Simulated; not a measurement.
# CaMgNi4: structure and electronic properties, part 3 of 4

This session takes CaMgNi4 and sets out to find the equilibrium cell and see how the gap depends on the functional.

DFT PBE, scalar-relativistic, plane waves, PAW. Earlier steps stand in the parts before. Steps at another level of theory say so in their titles or inputs.

## (4) Variant: ecutwfc 58.8 Ry

input.yaml

```yaml
crystal:
  lattice:
    - [0.0, 3.508662351, 3.508662351]
    - [3.508662351, 0.0, 3.508662351]
    - [3.508662351, 3.508662351, 0.0]
  atoms:
    - { symbol: Ca, position: [0.5, 0.5, 0.5] }
    - { symbol: Mg, position: [0.75, 0.75, 0.75] }
    - { symbol: Ni, position: [0.1242621147, 0.1242621147, 0.1242621147] }
    - { symbol: Ni, position: [0.6272136558, 0.1242621147, 0.1242621147] }
    - { symbol: Ni, position: [0.1242621147, 0.6272136558, 0.1242621147] }
    - { symbol: Ni, position: [0.1242621147, 0.1242621147, 0.6272136558] }
basis:
  ecutwfc: "58.8 Ry"
kpoints:
  mp_grid: { grid: [10, 10, 10] }
hamiltonian:
  xc: pbe
scf:
  occupations: { method: gaussian, width: 0.1 }
output:
  forces: true
  eigenvalues: true
  stress: true
```

The run is started by

```bash
dft run input.yaml --threads 2 --pin off --max-ram 5120MiB --backend cpu --events-out ev --progress --plain --runs-dir out
```

The program printed:

```text
Warning: RAYON_NUM_THREADS=2 ignored (pool sized by the plan → 2); use --threads N
Engine: dft, x86_64-unknown-linux-gnu
Pseudopotentials: kind: paw
Pseudopotential: Ca, paw, valence charge 10, recommended cutoff 420 eV (normal), Ca.paw
Pseudopotential: Mg, paw, valence charge 10, recommended cutoff 420 eV (normal), Mg.paw
Pseudopotential: Ni, paw, valence charge 18, recommended cutoff 420 eV (normal), Ni.paw
Functional definition: PBE
  parameter kappa = 0.804
  parameter beta = 0.06672455060314922
  exchange = pbe_x(kappa = kappa, mu = beta*pi^2/3)
  correlation = pbe_c(beta = beta)
Crystal: 6 atoms, lattice volume = 86.388 Å³
Basis set: ecut = 800.0147556320471 eV, 4477 PW (Γ), exchange–correlation on 96×96×96 points (8 copies of the dense FFT grid, shifted against one another)
Bands: 56, of which v1, the nominal top of the filled ones, is band 46 counted from 1 (45 counted from 0)
Symmetry: 24 space group operations
Space group: F-43m (ITA 216), of the structure as read, at distance tolerance 4.4e-5 Å
k-points: 47 of 1000 (time reversal used)
Non-local potential: Ca, projectors of the file, l = 0: 3, l = 1: 2, l = 2: 2
Non-local potential: Mg, projectors of the file, l = 0: 3, l = 1: 2, l = 2: 1
Non-local potential: Ni, projectors of the file, l = 0: 3, l = 1: 2, l = 2: 3, l = 3: 1
PAW form: soft (Blöchl's): semilocal exchange-correlation on the pseudo side does not see the compensation charge
PAW one-centre angular grid: Ca, 110 points (default); XC on 64 Gauss nodes
PAW one-centre angular grid: Mg, 110 points (default); XC on 64 Gauss nodes
PAW one-centre angular grid: Ni, 590 points (default); XC on 64 Gauss nodes
Initial density: superposition of atomic densities (neutral atoms: chi_scale 0, normalization atom), corrected by the library's trained network
Initial wavefunctions: pseudopotential atomic-orbital guess
Functional: x = pbe(κ = 0.804, μ = 0.2195149727645171), c = pbe(β = 0.06672455060314922)
SCF iter   1: F=—  HF=-27100.773536 eV  |F-HF|=—  |Δ(HF+E_count)|=         —  Δρ=4.60e-3  dr2=3.98e-3  ethr=1.77e-3  ⟨swp⟩=8.3  Hψ=11486  notcnv=0  defer=38
preconditioner: auto → Kerker (q_TF=auto, 2.757 Å⁻¹)  [metal: Δε(μ)=0.015 eV  Ē_g=7.796 eV  σ=0.100 eV  W_gap=0.08  n_scr=26 (ndim 8)  ℏωp=28.2 eV  f_vac=0.000  D(μ)=8.40/eV (n_scr^D=112)]
SCF iter   2: F=—  HF=-27100.774495 eV  |F-HF|=—  |Δ(HF+E_count)|=   9.59e-4  Δρ=3.86e-3  dr2=1.07e-2  ethr=4.33e-6  ⟨swp⟩=2.2  Hψ=4773  notcnv=0  defer=52
SCF iter   3: F=—  HF=-27100.773584 eV  |F-HF|=—  |Δ(HF+E_count)|=   9.10e-4  Δρ=1.78e-3  dr2=2.81e-3  ethr=4.33e-6  ⟨swp⟩=1.2  Hψ=2556  notcnv=0  defer=52
SCF iter   4: F=—  HF=-27100.773211 eV  |F-HF|=—  |Δ(HF+E_count)|=   3.73e-4  Δρ=3.60e-4  dr2=2.50e-4  ethr=3.05e-6  ⟨swp⟩=1.2  Hψ=2574  notcnv=0  defer=52
SCF iter   5: F=—  HF=-27100.773176 eV  |F-HF|=—  |Δ(HF+E_count)|=   3.54e-5  Δρ=1.35e-4  dr2=2.52e-5  ethr=2.71e-7  ⟨swp⟩=1.8  Hψ=2847  notcnv=0  defer=52
SCF iter   6: F=—  HF=-27100.773063 eV  |F-HF|=—  |Δ(HF+E_count)|=   1.13e-4  Δρ=3.73e-5  dr2=1.87e-6  ethr=2.74e-8  ⟨swp⟩=2.0  Hψ=3408  notcnv=0  defer=52
SCF iter   7: F=—  HF=-27100.773063 eV  |F-HF|=—  |Δ(HF+E_count)|=   2.61e-7  Δρ=2.75e-5  dr2=7.89e-7  ethr=2.03e-9  ⟨swp⟩=2.3  Hψ=3665  notcnv=0  defer=52
SCF iter   8: F=-27100.773063 eV  HF=-27100.773063 eV  |F-HF|=6.60e-8  |Δ(HF+E_count)|=   1.52e-7  Δρ=8.26e-6  dr2=5.30e-8  ethr=1.09e-10  ⟨swp⟩=8.9  Hψ=13287  notcnv=0
SCF 1 converged in 8 iterations: F = -27100.773063 eV  dr2 = 5.30e-8
SCF converged after 8 iterations
Free energy (F): -27100.773063 eV
Harris-Foulkes:  -27100.773063 eV  (|F-HF|=6.60e-8)
Internal energy: -27100.732515 eV  (E = F + TS)
E sigma→0 (E₀):  -27100.752789 eV
Entropy (-TS):   -0.040548 eV (-6.758 meV/atom)
Fermi energy:    13.018808 eV
--- Per-component energies (eV) ---
  E_band       = -1833.230886
  E_kinetic    = 1491.452042
  E_local      = -19079.153582  (includes V_loc(G=0)·N_el)
  E_nonlocal   = 2708.656431
  E_hartree    = 7951.423851
  E_xc         = -505.959121
  E_vxc        = -646.602471  (∫ρ·V_xc dr)
  E_paw        = -7678.278175  (= ΣΔE_a)
  E_vpaw       = -2210.462795  (= ΣTr[D̂ρ^β])
  E_aug_tail   = 0.000298  (compensation charges beyond the density's cutoff)
  E_ewald      = -11988.874259
  E_smearing   = -0.040548  (= −TS)
  E_closure    = -0.000000  (closes the sum)
  Σ components = -27100.773063   (vs F -27100.773063, Δ=0.00e0)
--- Forces (eV/Å), atoms counted from 1 ---
  atom   1  Ca    -0.00000000    -0.00000000    -0.00000000
  atom   2  Mg     0.00000000     0.00000000     0.00000000
  atom   3  Ni    -0.00010770    -0.00010770    -0.00010770
  atom   4  Ni    -0.00010770     0.00010770     0.00010770
  atom   5  Ni     0.00010770    -0.00010770     0.00010770
  atom   6  Ni     0.00010770     0.00010770    -0.00010770
  max |Σ_I F_I| component: 6.97e-17 eV/Å
--- Stress (GPa, compression-positive) ---
       -0.019756       0.000000       0.000000
        0.000000      -0.019756      -0.000000
       -0.000000      -0.000000      -0.019756
  P = ⅓ Tr σ = -0.0198 GPa (-0.198 kbar)
--- Band table (eV; the first three rows and the last of 47) ---
  k-point 0: bands = ["-89.7746", "-89.7510", "-89.7510", "-89.7510", "-62.3864", "-50.3937", "-50.2471", "-50.2471", "-50.2471", "-50.1261", "-50.1261", "-50.0990", "-50.0990", "-50.0990", "-50.0607", "-50.0607", "-50.0607", "-29.1422", "-29.1422", "-29.1422", "-26.6922", "-7.8304", "-7.8304", "-7.8304", "5.5436", "9.2478", "9.9325", "9.9325", "9.9325", "10.4980", "10.4980", "10.4980", "10.7496", "10.7496", "12.3043", "12.3043", "12.3043", "12.3441", "12.3441", "12.3441", "12.3926", "12.3926", "13.2641", "13.2641", "13.2641", "13.5537", "13.5537", "13.5537", "13.9056", "14.8000", "14.8000", "17.2034", "17.2034", "17.2034", "18.2741", "21.0501"]
  k-point 1: bands = ["-89.7742", "-89.7514", "-89.7510", "-89.7510", "-62.3864", "-50.3907", "-50.2485", "-50.2464", "-50.2464", "-50.1255", "-50.1255", "-50.1007", "-50.0990", "-50.0990", "-50.0621", "-50.0621", "-50.0607", "-29.1423", "-29.1422", "-29.1422", "-26.6921", "-7.8326", "-7.8306", "-7.8306", "5.6445", "9.2745", "9.9172", "9.9530", "9.9530", "10.4662", "10.5342", "10.5342", "10.7673", "10.7673", "12.1946", "12.2573", "12.2573", "12.2970", "12.2970", "12.3410", "12.3770", "12.3770", "13.0092", "13.0092", "13.1955", "13.2641", "13.7515", "13.7515", "13.9142", "14.9247", "14.9247", "17.2250", "17.2250", "17.3722", "18.4856", "20.7734"]
  k-point 2: bands = ["-89.7730", "-89.7526", "-89.7510", "-89.7510", "-62.3864", "-50.3824", "-50.2526", "-50.2445", "-50.2445", "-50.1236", "-50.1236", "-50.1051", "-50.0990", "-50.0990", "-50.0659", "-50.0659", "-50.0607", "-29.1424", "-29.1422", "-29.1422", "-26.6918", "-7.8383", "-7.8309", "-7.8309", "5.9413", "9.3115", "9.8814", "10.0102", "10.0102", "10.3813", "10.6301", "10.6301", "10.8292", "10.8292", "11.9178", "12.0563", "12.0563", "12.1748", "12.1748", "12.3329", "12.3631", "12.3631", "12.4275", "12.7170", "12.7170", "13.2641", "13.9597", "13.9791", "13.9791", "15.1969", "15.1969", "17.2428", "17.2428", "17.5675", "18.8007", "20.4387"]
  k-point 46: bands = ["-89.7638", "-89.7619", "-89.7510", "-89.7510", "-62.3864", "-50.3186", "-50.3086", "-50.2319", "-50.2318", "-50.1212", "-50.1197", "-50.1060", "-50.1045", "-50.0896", "-50.0865", "-50.0747", "-50.0746", "-29.1426", "-29.1423", "-29.1423", "-26.6905", "-7.8460", "-7.8416", "-7.8373", "8.4604", "8.7250", "9.2037", "10.0441", "10.5826", "10.6897", "10.7305", "10.7554", "10.8275", "10.8866", "11.2020", "11.2625", "11.3920", "11.4032", "11.6494", "11.7784", "11.9551", "11.9956", "12.1816", "12.2001", "12.5737", "12.5878", "13.0099", "13.2203", "15.1813", "16.2502", "16.5219", "16.8697", "17.4213", "18.7628", "19.5092", "20.6376"]
```

Wall time 32 s (2 threads of AMD EPYC (Zen 3), shared host); peak memory 0.77 GiB.

```tsv
run	ending	energy change	pressure (GPa)	gap (eV)	force (eV/Å)	cycles	time
step 3	converged	0	0.0	0.00	0.00	-	97 s
variant	converged	-1.5 meV/atom	0.0	0.00	0.00	8	32 s
```

Changing the cutoff moves the energy by -1.5 meV/atom. More plane waves (800.015 against 420 eV) lower the energy, so the reference carries about that much basis error.

(Continued in part 4 of 4.)
